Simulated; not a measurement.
# ZrTiN2: what a guessed cell relaxes into

Where does this trial cell of ZrTiN2 go when cell and atoms are let free, and does the end survive a random kick?

Program: an electronic-structure code. Level of theory: DFT PBE, scalar-relativistic, plane waves, PAW. These are calculated values, not measurements.

## Step 1: The starting structure

The structure is trigonal, space group P3m1 (No. 156). Conventional cell: a = 3.263 Å, b = 3.263 Å, c = 5.611 Å, α = 90.00°, β = 90.00°, γ = 120.00°. Around Zr (site symmetry 3m) lie 6 N at 2.33 to 2.36 Å. Ti (site symmetry 3m) is surrounded by 6 N at 2.33 to 2.36 Å. Around N (site symmetry 3m) lie 3 Zr at 2.36 Å and 3 Ti at 2.36 Å. N (site symmetry 3m) has 3 Zr at 2.33 Å and 3 Ti at 2.33 Å as nearest neighbours.

Structure file:

```
CELL_PARAMETERS angstrom
3.26346 0.00000 0.00000
-1.63173 2.82624 0.00000
0.00000 0.00000 5.61051
ATOMIC_POSITIONS crystal
Zr 0.66667 0.33333 0.74527
Ti 0.33333 0.66667 0.25473
N 0.00000 0.00000 0.00000
N 0.00000 0.00000 0.50000
```

The start is an ordering of an alloy on its end members' structure types: elements ordered on the sites of the ZrN type, Ti/Zr on Zr (P3m1, No. 156).

## Step 2: A first look at the guess

Contents of input.yaml:

```yaml
crystal:
  lattice:
    - [3.26346278, 0.0, 0.0]
    - [-1.63173139, 2.82624167, 0.0]
    - [0.0, 0.0, 5.61051392]
  atoms:
    - { symbol: Zr, position: [0.66666667, 0.33333333, 0.74527001] }
    - { symbol: Ti, position: [0.33333333, 0.66666667, 0.25472999], spin: 1.0 }
    - { symbol: "N", position: [0.0, 0.0, 0.0] }
    - { symbol: "N", position: [0.0, 0.0, 0.5] }
basis:
  ecutwfc: 420
kpoints:
  mp_grid: { grid: [6, 6, 4] }
hamiltonian:
  xc: pbe
scf:
  occupations: { method: gaussian, width: 0.1 }
  lower_state_search: "off"
output:
  forces: true
  stress: true
  eigenvalues: true
  populations: true
magnetization:
  spin_polarized: true
```

Run with:

```console
$ dft run input.yaml --threads 1 --pin off --max-ram 2560MiB --backend cpu --events-out ev --progress --plain --runs-dir out
```

The log of the run, shortened:

```text
[...]
SCF converged after 19 iterations
Magnetization: -0.0000 μB (17.0000 up, 17.0000 down)
Absolute magnetization: 0.0000 μB (∫|ρ↑−ρ↓|, with the PAW one-centre terms)
Spin contamination: 0.0000 ħ² per cell (⟨S²⟩ above its minimum at these occupations)
Per-site moments (μB) at R_I (Å): [(-1.065005869195941e-5, 0.9624332224598324), (8.642556614261904e-6, 0.9624332224598322), (-2.117312889313876e-6, 0.9755061612584373), (-1.1636381385770402e-6, 0.9624332224598322)]
Free energy (F): -7456.943903 eV
[...]
E sigma→0 (E₀):  -7456.939264 eV
Entropy (-TS):   -0.009279 eV (-2.320 meV/atom)
Fermi energy:    13.846989 eV
[...]
--- Forces (eV/Å), atoms counted from 1 ---
  atom   1  Zr     0.00000000     0.00000000     0.28506069
  atom   2  Ti    -0.00000000    -0.00000000    -0.15221241
  atom   3  N      0.00000000     0.00000000     0.52914948
  atom   4  N     -0.00000000     0.00000000    -0.66200223
[...]
--- Stress (GPa, compression-positive) ---
      -29.581395       0.000000      -0.000000
        0.000000     -29.581395       0.000000
       -0.000000       0.000000     -28.011202
  P = ⅓ Tr σ = -29.0580 GPa (-290.580 kbar)
--- Band table (eV; the first three rows and the last of 48) ---
[... band rows left out ...]
[...]
--- Löwdin populations: 4 sites ---
  site symbol       q [e]    m [muB]
     0     Zr     11.1782    -0.0000
     1     Ti     11.0792     0.0000
     2      N      5.7991    -0.0000
     3      N      5.7738    -0.0000
  spilling = 0.004990 (of n_electrons = 34.000000)
```

Run time: 11 s. Hardware: 1 thread of Intel Xeon Platinum 8259CL at 2.50GHz (Skylake/Cascade Lake), shared host; peak memory 0.44 GiB.

By site:

```
atom  Löwdin electrons
 Zr1             11.18
 Ti2             11.08
  N3              5.80
  N4              5.77
```

The Löwdin counts miss 0.17 of the 34 electrons, which the atomic orbitals do not span, so they are no charges.

From the probe: pressure -29.1 GPa, largest force 0.66 eV/Å, gap on this mesh none (metal). A guess like this is first relaxed loosely on the coarse mesh.

## Step 3: Coarse relaxation

input.yaml, as its differences from that of step 2:

```diff
@@ -26 +26,6 @@
   spin_polarized: true
+relax:
+  adjacent_minimum: "off"
+  f_tol: 0.04
+  max_steps: 70
+  cell: { stress_tol: 0.4 }
```

Run with:

```console
$ dft run input.yaml --threads 1 --pin off --max-ram 2560MiB --backend cpu --events-out ev --progress --plain --runs-dir out
```

The log of the run:

```text
Warning: RAYON_NUM_THREADS=1 ignored (pool sized by the plan → 1); use --threads N
Engine: dft, x86_64-unknown-linux-gnu
Pseudopotentials: kind: paw
Pseudopotential: Zr, paw, valence charge 12, recommended cutoff 420 eV (normal), Zr.paw
Pseudopotential: Ti, paw, valence charge 12, recommended cutoff 420 eV (normal), Ti.paw
Pseudopotential: N, paw, valence charge 5, recommended cutoff 420 eV (normal), N.paw
Functional definition: PBE
  parameter kappa = 0.804
  parameter beta = 0.06672455060314922
  exchange = pbe_x(kappa = kappa, mu = beta*pi^2/3)
  correlation = pbe_c(beta = beta)
Crystal: 4 atoms, lattice volume = 51.748 Å³
Basis set: ecut = 420 eV, 1039 PW (Γ), exchange–correlation on 48×48×80 points (8 copies of the dense FFT grid, shifted against one another)
Bands: 22, of which v1, the nominal top of the filled ones, is band 17 counted from 1 (16 counted from 0)
Symmetry: 6 space group operations
Space group: P3m1 (ITA 156), of the structure as read, at distance tolerance 3.7e-5 Å
Magnetic group: BNS 156.49 (UNI 1279), of the structure as read, at distance tolerance 3.7e-5 Å
k-points: 24 of 144 (time reversal used)
Non-local potential: Zr, projectors of the file, l = 0: 3, l = 1: 2, l = 2: 2, l = 3: 2
Non-local potential: Ti, projectors of the file, l = 0: 3, l = 1: 2, l = 2: 3, l = 3: 1
Non-local potential: N, projectors of the file, l = 0: 2, l = 1: 2, l = 2: 1
PAW form: soft (Blöchl's): semilocal exchange-correlation on the pseudo side does not see the compensation charge
PAW one-centre angular grid: Zr, 590 points (default); XC on 64 Gauss nodes
PAW one-centre angular grid: Ti, 590 points (default); XC on 64 Gauss nodes
PAW one-centre angular grid: N, 110 points (default); XC on 64 Gauss nodes
Initial density: superposition of atomic densities (chi_scale 0.1, normalization cell, long waves kept (reshape's long-wave potential 0.04 eV rms))
Starting moments: Σ|m| = 1 μB on 1 of 4 sites
Initial wavefunctions: pseudopotential atomic-orbital guess
Functional: x = pbe(κ = 0.804, μ = 0.2195149727645171), c = pbe(β = 0.06672455060314922)
SCF iter   1: F=—  HF=-7457.458017 eV  |F-HF|=—  |Δ(HF+E_count)|=         —  Δρ=6.37e-2 (↑6.37e-2 ↓2.58e-2)  dr2=7.66e0  dr2_m=4.49e-1  M=0.153 μB ∫|m|=0.414 μB  β_m=0.30  ethr=3.10e-3  ⟨swp⟩=4.1  Hψ=3875  notcnv=0
preconditioner: auto → Kerker (q_TF=auto, 2.544 Å⁻¹)  [metal: Δε(μ)=0.078 eV  Ē_g=8.226 eV  σ=0.100 eV  W_gap=0.39  n_scr=22 (ndim 8)  ℏωp=21.9 eV  f_vac=0.000  D(μ)=1.25/eV (n_scr^D=2)]
spin=Collinear: Kerker preconditioning applied to the charge; magnetization (m = ρ↑ − ρ↓) channel mixes plain (no charge-response kernel on spin).
SCF iter   2: F=—  HF=-7456.902235 eV  |F-HF|=—  |Δ(HF+E_count)|=   5.56e-1  Δρ=2.38e-2 (↑2.18e-2 ↓2.38e-2)  dr2=3.56e-1  dr2_m=1.50e-1  M=0.229 μB ∫|m|=0.530 μB  β_m=0.30  ethr=3.10e-3  ⟨swp⟩=2.6  Hψ=2104  notcnv=0  defer=32
SCF iter   3: F=—  HF=-7456.914060 eV  |F-HF|=—  |Δ(HF+E_count)|=   1.18e-2  Δρ=1.87e-2 (↑1.65e-2 ↓1.87e-2)  dr2=1.88e-1  dr2_m=9.19e-2  M=0.188 μB ∫|m|=0.485 μB  β_m=0.30  ethr=1.05e-3  ⟨swp⟩=2.0  Hψ=1229  notcnv=0  defer=32
SCF iter   4: F=—  HF=-7456.915202 eV  |F-HF|=—  |Δ(HF+E_count)|=   1.14e-3  Δρ=1.27e-2 (↑1.27e-2 ↓1.04e-2)  dr2=1.06e-2  dr2_m=6.09e-2  M=0.147 μB ∫|m|=0.437 μB  β_m=0.30  ethr=5.52e-4  ⟨swp⟩=2.5  Hψ=1789  notcnv=0  defer=32
SCF iter   5: F=—  HF=-7456.923887 eV  |F-HF|=—  |Δ(HF+E_count)|=   8.68e-3  Δρ=9.78e-3 (↑8.30e-3 ↓9.78e-3)  dr2=8.45e-3  dr2_m=3.77e-2  M=0.123 μB ∫|m|=0.400 μB  β_m=0.30  ethr=3.10e-5  ⟨swp⟩=2.0  Hψ=1593  notcnv=0  defer=32
SCF iter   6: F=—  HF=-7456.929644 eV  |F-HF|=—  |Δ(HF+E_count)|=   5.76e-3  Δρ=7.77e-3 (↑7.77e-3 ↓6.72e-3)  dr2=2.33e-3  dr2_m=2.46e-2  M=0.100 μB ∫|m|=0.369 μB  β_m=0.30  ethr=2.49e-5  ⟨swp⟩=1.5  Hψ=1089  notcnv=0  defer=32
SCF iter   7: F=—  HF=-7456.933668 eV  |F-HF|=—  |Δ(HF+E_count)|=   4.02e-3  Δρ=6.40e-3 (↑5.12e-3 ↓6.40e-3)  dr2=2.07e-3  dr2_m=1.57e-2  M=0.085 μB ∫|m|=0.340 μB  β_m=0.30  ethr=6.87e-6  ⟨swp⟩=2.5  Hψ=1944  notcnv=0  defer=32
Mixer restart at iter 7: flushing history
spin-set hold released at iteration 7 (site moments contracting): the magnetisation degrees of freedom join the quasi-Newton model from the next iteration; the mixer history was flushed
SCF iter   8: F=—  HF=-7456.936082 eV  |F-HF|=—  |Δ(HF+E_count)|=   2.41e-3  Δρ=4.96e-3 (↑4.96e-3 ↓4.57e-3)  dr2=3.58e-4  dr2_m=1.08e-2  M=0.069 μB ∫|m|=0.314 μB  β_m=0.65  ethr=6.10e-6  ⟨swp⟩=1.8  Hψ=1289  notcnv=0  defer=30
SCF iter   9: F=—  HF=-7456.941176 eV  |F-HF|=—  |Δ(HF+E_count)|=   5.09e-3  Δρ=3.84e-3 (↑1.01e-3 ↓3.84e-3)  dr2=1.08e-2  dr2_m=2.62e-3  M=0.039 μB ∫|m|=0.246 μB  β_m=0.80  ethr=1.05e-6  ⟨swp⟩=2.3  Hψ=1798  notcnv=0  defer=30
SCF iter  10: F=—  HF=-7456.942740 eV  |F-HF|=—  |Δ(HF+E_count)|=   1.56e-3  Δρ=7.24e-4 (↑6.34e-4 ↓7.24e-4)  dr2=4.77e-5  dr2_m=2.15e-4  M=-0.002 μB ∫|m|=0.157 μB  β_m=0.90  ethr=1.05e-6  ⟨swp⟩=2.1  Hψ=1945  notcnv=0  defer=26
SCF iter  11: F=—  HF=-7456.943480 eV  |F-HF|=—  |Δ(HF+E_count)|=   7.39e-4  Δρ=4.02e-4 (↑3.62e-4 ↓4.02e-4)  dr2=7.48e-5  dr2_m=5.39e-5  M=-0.014 μB ∫|m|=0.098 μB  β_m=0.94  ethr=1.40e-7  ⟨swp⟩=2.4  Hψ=1972  notcnv=0  defer=26
SCF iter  12: F=—  HF=-7456.943685 eV  |F-HF|=—  |Δ(HF+E_count)|=   2.05e-4  Δρ=2.41e-4 (↑2.41e-4 ↓2.28e-4)  dr2=2.54e-5  dr2_m=2.09e-5  M=-0.015 μB ∫|m|=0.066 μB  β_m=0.97  ethr=1.40e-7  ⟨swp⟩=2.0  Hψ=1783  notcnv=0  defer=26
SCF iter  13: F=—  HF=-7456.943815 eV  |F-HF|=—  |Δ(HF+E_count)|=   1.30e-4  Δρ=1.35e-4 (↑1.34e-4 ↓1.35e-4)  dr2=8.23e-7  dr2_m=8.41e-6  M=-0.013 μB ∫|m|=0.039 μB  β_m=0.98  ethr=7.47e-8  ⟨swp⟩=2.0  Hψ=1871  notcnv=0  defer=25
SCF iter  14: F=—  HF=-7456.943894 eV  |F-HF|=—  |Δ(HF+E_count)|=   7.97e-5  Δρ=6.42e-5 (↑6.42e-5 ↓4.07e-5)  dr2=1.94e-6  dr2_m=1.06e-6  M=-0.004 μB ∫|m|=0.012 μB  β_m=0.99  ethr=2.42e-9  ⟨swp⟩=3.1  Hψ=2261  notcnv=0  defer=24
SCF iter  15: F=—  HF=-7456.943902 eV  |F-HF|=—  |Δ(HF+E_count)|=   8.00e-6  Δρ=2.38e-5 (↑1.57e-5 ↓2.38e-5)  dr2=3.27e-7  dr2_m=1.08e-7  M=-0.001 μB ∫|m|=0.003 μB  β_m=1.00  ethr=2.42e-9  ⟨swp⟩=2.8  Hψ=1991  notcnv=0  defer=24
SCF iter  16: F=—  HF=-7456.943903 eV  |F-HF|=—  |Δ(HF+E_count)|=   4.27e-7  Δρ=1.37e-5 (↑1.08e-5 ↓1.37e-5)  dr2=3.78e-7  dr2_m=9.08e-9  M=-0.000 μB ∫|m|=0.001 μB  β_m=0.82  ethr=2.94e-10  ⟨swp⟩=7.2  Hψ=4653  notcnv=0
iter 17 did not close the SCF: its close was put off for a magnetic moment that had not settled (scf_convergence_deferred on its scf_iter line)
SCF iter  17: F=-7456.943903 eV  HF=-7456.943903 eV  |F-HF|=2.47e-8  |Δ(HF+E_count)|=   2.96e-8  Δρ=3.31e-6 (↑3.31e-6 ↓2.71e-6)  dr2=2.90e-8  dr2_m=1.38e-9  M=-0.000 μB ∫|m|=0.000 μB  β_m=0.81  ethr=2.94e-10  ⟨swp⟩=2.0  Hψ=3455  notcnv=0
iter 18 did not close the SCF: its close was put off for a magnetic moment that had not settled (scf_convergence_deferred on its scf_iter line)
SCF iter  18: F=-7456.943903 eV  HF=-7456.943903 eV  |F-HF|=7.73e-10  |Δ(HF+E_count)|=  9.15e-10  Δρ=1.04e-6 (↑6.98e-7 ↓1.04e-6)  dr2=1.46e-9  dr2_m=2.31e-10  M=-0.000 μB ∫|m|=0.000 μB  β_m=0.86  ethr=8.54e-11  ⟨swp⟩=2.0  Hψ=2944  notcnv=0
SCF iter  19: F=-7456.943903 eV  HF=-7456.943903 eV  |F-HF|=9.00e-11  |Δ(HF+E_count)|=  4.97e-10  Δρ=3.13e-7 (↑3.02e-7 ↓3.13e-7)  dr2=2.10e-10  dr2_m=3.07e-11  M=-0.000 μB ∫|m|=0.000 μB  ethr=4.28e-12  ⟨swp⟩=1.0  Hψ=2989  notcnv=0
WARN: the starting moments were not kept: the SCF closed with an absolute magnetisation of 4.4e-5 μB, where they sum to 1 μB in size (1 site). That is at most 0.1 of that sum. Measured as dr2_m measures the in/out step, that magnetisation stands 2.2e-10 eV from none, at or under the dr2_threshold of 1.0e-7 eV: it is no larger than a step whose dr2_m would equal this threshold. The system may hold no moment; this SCF shows only that its start led to no more than that. To try another start: raise the starting moments (crystal.atoms[].spin, magnetization.per_species, magnetization.initial_magnetization, or on a non-collinear deck that types none of these the spinor_matrix: blocks that start its atoms; where the total moment is fixed, keep their sum and leave initial_magnetization as it is; typed ones take the place of any that the run laid by itself, positive ones on a crystal's lanthanoids without a Hubbard term where scf.initial_density.shell_occupations: [] is typed) or, if the notice of its spin-set hold's release reads "site moments contracting" or "site moments show no strong build", lengthen the hold (scf.mixing.spin_hold: { on: { confirm: 4 } }). Each may lead to a state that holds a moment. A second SCF, from the converged charge density, with the starting moments and any scf.initial_density.shell_occupations laid on it anew, would have followed, and was not run: the deck does not ask for one (magnetization.retry_lost_moments is false, the default). To let it run, set magnetization.retry_lost_moments: true and run the deck again, where that key's refused combinations let it; where memory then withholds it, that run's warning says so.
SCF 1 converged in 19 iterations: F = -7456.943903 eV  dr2 = 2.10e-10
relax step   1: F+E_penalty+E_count = -7456.94390289 eV  Δ(F+E_penalty+E_count) = +0.000e0 eV  max|allowed force component| = 6.620e-1 eV/Å  Δτ_max = 0.0000 Å  P = -29.058 GPa  Ω = 51.748 Å³  (19 SCF iters, dr2 threshold 1.00e-7 eV, accepted)
[... from here on, the SCF cycles and remarks between the steps are left out ...]
relax step   2: F+E_penalty+E_count = -7457.83301830 eV  Δ(F+E_penalty+E_count) = -8.891e-1 eV  max|allowed force component| = 6.901e-1 eV/Å  Δτ_max = 0.0338 Å  P = -6.138 GPa  Ω = 44.856 Å³  energy of the carried Pulay correction = +1.644e-2 eV  (13 SCF iters, dr2 threshold 4.00e-7 eV, accepted)
relax step   3: F+E_penalty+E_count = -7457.87963258 eV  Δ(F+E_penalty+E_count) = -4.661e-2 eV  max|allowed force component| = 2.138e-1 eV/Å  Δτ_max = 0.0486 Å  P = +3.315 GPa  Ω = 43.002 Å³  energy of the carried Pulay correction = +2.128e-2 eV  (12 SCF iters, dr2 threshold 4.00e-7 eV, accepted)
relax step   4: F+E_penalty+E_count = -7457.88476153 eV  Δ(F+E_penalty+E_count) = -5.129e-3 eV  max|allowed force component| = 1.462e-2 eV/Å  Δτ_max = 0.0081 Å  P = +0.103 GPa  Ω = 43.524 Å³  energy of the carried Pulay correction = +1.989e-2 eV  (11 SCF iters, dr2 threshold 4.00e-7 eV, accepted)
relax step   5: F+E_penalty+E_count = -7457.88874001 eV  Δ(F+E_penalty+E_count) = -3.978e-3 eV  max|allowed force component| = 2.772e-3 eV/Å  Δτ_max = 0.0020 Å  P = -0.110 GPa  Ω = 43.583 Å³  energy of the carried Pulay correction = +1.974e-2 eV  (8 SCF iters, dr2 threshold 4.00e-7 eV, accepted)
relax step   6: F+E_penalty+E_count = -7457.87943535 eV  Δ(F+E_penalty+E_count) = +9.305e-3 eV  max|allowed force component| = 2.715e-3 eV/Å  Δτ_max = 0.0000 Å  P = -0.463 GPa  Ω = 43.583 Å³  stress off target by 6.06e-1 GPa  SCF on the basis re-selected at this cell (its energy is not comparable with the rows above)  (8 SCF iters)
relax step   7: F+E_penalty+E_count = -7457.87980227 eV  Δ(F+E_penalty+E_count) = -3.669e-4 eV  max|allowed force component| = 2.496e-3 eV/Å  Δτ_max = 0.0004 Å  P = -0.016 GPa  Ω = 43.504 Å³  energy of the carried Pulay correction = +2.079e-4 eV  (9 SCF iters, dr2 threshold 4.00e-7 eV, accepted)
relax step   8: F+E_penalty+E_count = -7457.87955766 eV  Δ(F+E_penalty+E_count) = +2.446e-4 eV  max|allowed force component| = 2.539e-3 eV/Å  Δτ_max = 0.0000 Å  P = -0.022 GPa  Ω = 43.504 Å³  stress off target by 2.68e-2 GPa  SCF on the basis re-selected at this cell (its energy is not comparable with the rows above)  (5 SCF iters)
basis re-selected at this cell: Δ(F+E_penalty+E_count) = +2.446e-4 eV, ΔP = -0.006 GPa vs the last step (what re-selecting the basis moved, of the pressure what is left beyond the Pulay correction that the steps carried, after the strain that the cell walked since its last selection, with what the two solves' SCF thresholds leave and, on support functions, any second-order correction that the steps lacked; it is no measure of the basis error at this ecutwfc). This SCF's stress stands 2.68e-2 GPa from its target on what of the cell is left free (relax.cell.stress_tol is 4.00e-1 GPa) and its largest allowed force component is 2.54e-3 eV/Å (relax.f_tol is 4.00e-2 eV/Å): within both
SCF converged after 5 iterations
Magnetization: -0.0000 μB (17.0000 up, 17.0000 down)
Absolute magnetization: 0.0000 μB (∫|ρ↑−ρ↓|, with the PAW one-centre terms)
Spin contamination: 0.0000 ħ² per cell (⟨S²⟩ above its minimum at these occupations)
Per-site moments (μB) at R_I (Å): [(-5.008474687057656e-6, 0.9316838326620974), (4.177727797692262e-6, 0.8982523204045606), (-9.024516618179091e-7, 0.8983026704268016), (-8.989715470930158e-7, 0.8982523204045606)]
Free energy (F): -7457.879558 eV
Harris-Foulkes:  -7457.879558 eV  (|F-HF|=3.73e-11)
Internal energy: -7457.873697 eV  (E = F + TS)
E sigma→0 (E₀):  -7457.876628 eV
Entropy (-TS):   -0.005860 eV (-1.465 meV/atom)
Fermi energy:    16.868472 eV
--- Per-component energies (eV) ---
  E_band       = -121.643733
  E_kinetic    = 873.356209
  E_local      = -1448.192847  (includes V_loc(G=0)·N_el)
  E_nonlocal   = 174.455755
  E_hartree    = 518.592900
  E_xc         = -383.878869
  E_vxc        = -471.930919  (∫ρ·V_xc dr)
  E_paw        = -4254.156788  (= ΣΔE_a)
  E_vpaw       = -286.517852  (= ΣTr[D̂ρ^β])
  E_aug_tail   = 0.000316  (compensation charges beyond the density's cutoff)
  E_ewald      = -2938.050372
  E_smearing   = -0.005860  (= −TS)
  E_closure    = 0.000000  (closes the sum)
  Σ components = -7457.879558   (vs F -7457.879558, Δ=0.00e0)
--- Forces (eV/Å), atoms counted from 1 ---
  atom   1  Zr     0.00000000     0.00000000    -0.00065541
  atom   2  Ti     0.00000000    -0.00000000    -0.00079176
  atom   3  N      0.00000000     0.00000000    -0.00109223
  atom   4  N      0.00000000     0.00000000     0.00253946
  max |Σ_I F_I| component: 6.78e-8 eV/Å
--- Stress (GPa, compression-positive) ---
       -0.026779       0.000000      -0.000000
        0.000000      -0.026779      -0.000000
       -0.000000      -0.000000      -0.011169
  P = ⅓ Tr σ = -0.0216 GPa (-0.216 kbar)
--- Band table (eV; the first three rows and the last of 48) ---
  k-point 0 ↑: bands = ["-40.6633", "-32.2395", "-17.0163", "-16.7364", "-16.7364", "-10.5696", "-9.7672", "-9.7672", "0.5732", "3.1447", "9.3407", "12.7120", "12.7120", "13.8705", "13.8705", "15.7488", "16.1822", "17.1782", "17.1782", "17.9479", "17.9479", "18.5143"]
  k-point 1 ↑: bands = ["-40.6633", "-32.2398", "-17.0097", "-16.7363", "-16.7363", "-10.5915", "-9.7671", "-9.7671", "0.8861", "2.6637", "10.0561", "12.7900", "12.7900", "13.5572", "13.5572", "13.8749", "17.4660", "17.7327", "17.7327", "18.2809", "18.2809", "18.6511"]
  k-point 2 ↑: bands = ["-40.6632", "-32.2401", "-17.0031", "-16.7363", "-16.7363", "-10.6134", "-9.7671", "-9.7671", "1.6682", "1.7345", "11.7429", "11.7714", "13.0347", "13.0347", "13.1136", "13.1136", "18.0937", "18.4193", "18.4193", "18.7194", "18.7297", "18.7297"]
  k-point 23 ↓: bands = ["-40.6106", "-32.0433", "-17.0140", "-16.9658", "-16.9169", "-10.7699", "-10.5785", "-10.2004", "2.0161", "2.8195", "10.2633", "10.7919", "11.9104", "12.7188", "12.8304", "12.9264", "17.2171", "17.4661", "18.3418", "20.1297", "20.1687", "20.1896"]
--- Relaxed structure (6 steps of the walk, 6 accepted, 2 SCFs on fresh bases) ---
  F+E_penalty+E_count = -7457.87955766 eV   max|allowed force component| = 2.539e-3 eV/Å   (the final SCF, on the basis selected at the relaxed cell)
  cell:  # Å, volume = 43.5038 Å³
    - [3.0693527728601726, 9.877382903515815e-33, -1.317556916922462e-17]
    - [-1.5346763864300863, 2.6581374744731177, 6.587784584612311e-18]
    - [-2.265131219029903e-17, 8.119032752614251e-33, 5.332151334566573]
  atoms:
    - { symbol: Zr, position: [0.6666666666666665, 0.3333333333333333, 0.7500031435370883] }
    - { symbol: Ti, position: [0.3333333333333333, 0.6666666666666666, 0.250012081165553] }
    - { symbol: N, position: [8.038285759365967e-19, -3.861525053074443e-34, 0.012634279656802022] }
    - { symbol: N, position: [-8.047972145432776e-19, -6.587307443479932e-34, 0.48735049564055666] }
--- Löwdin populations: 4 sites ---
  site symbol       q [e]    m [muB]
     0     Zr     11.2916    -0.0000
     1     Ti     11.1360     0.0000
     2      N      5.7113    -0.0000
     3      N      5.7113    -0.0000
  spilling = 0.004405 (of n_electrons = 34.000000)
```

Wall time 60 s (1 thread of Intel Xeon Platinum 8259CL at 2.50GHz (Skylake/Cascade Lake), shared host); peak memory 0.46 GiB.

Relaxation path:

| step | energy from step 1 (eV/cell) | largest force component (eV/Å) | pressure (GPa) | volume (Å³) |
| --- | --- | --- | --- | --- |
| 1 | 0.0000 | 0.6620 | -29.06 | 51.75 |
| 2 | -0.8891 | 0.6901 | -6.14 | 44.86 |
| 3 | -0.9357 | 0.2138 | 3.32 | 43.00 |
| 4 | -0.9409 | 0.0146 | 0.10 | 43.52 |
| 5 | -0.9448 | 0.0028 | -0.11 | 43.58 |
| 6 | -0.9355 | 0.0027 | -0.46 | 43.58 |
| 7 | -0.9359 | 0.0025 | -0.02 | 43.50 |
| 8 | -0.9357 | 0.0025 | -0.02 | 43.50 |

Step 1 is the start. Steps 6, 8 each repeat the geometry before them on a plane-wave basis chosen anew, so the energy can jump there without any move.

|  | before | after | change |
| --- | --- | --- | --- |
| a (Å) | 3.263 | 3.069 | -5.9 % |
| b (Å) | 3.263 | 3.069 | -5.9 % |
| c (Å) | 5.611 | 5.332 | -5.0 % |
| volume (Å³/atom) | 12.94 | 10.88 | -15.9 % |
| shortest distance (Å) | 2.333 | 2.178 | -6.7 % |
| space group (0.01 Å) | P3m1 | P-6m2 | changed |

Per atom:

```
atom  Löwdin electrons
 Zr1             11.29
 Ti2             11.14
  N3              5.71
  N4              5.71
```

(Continued in part 2 of 3.)
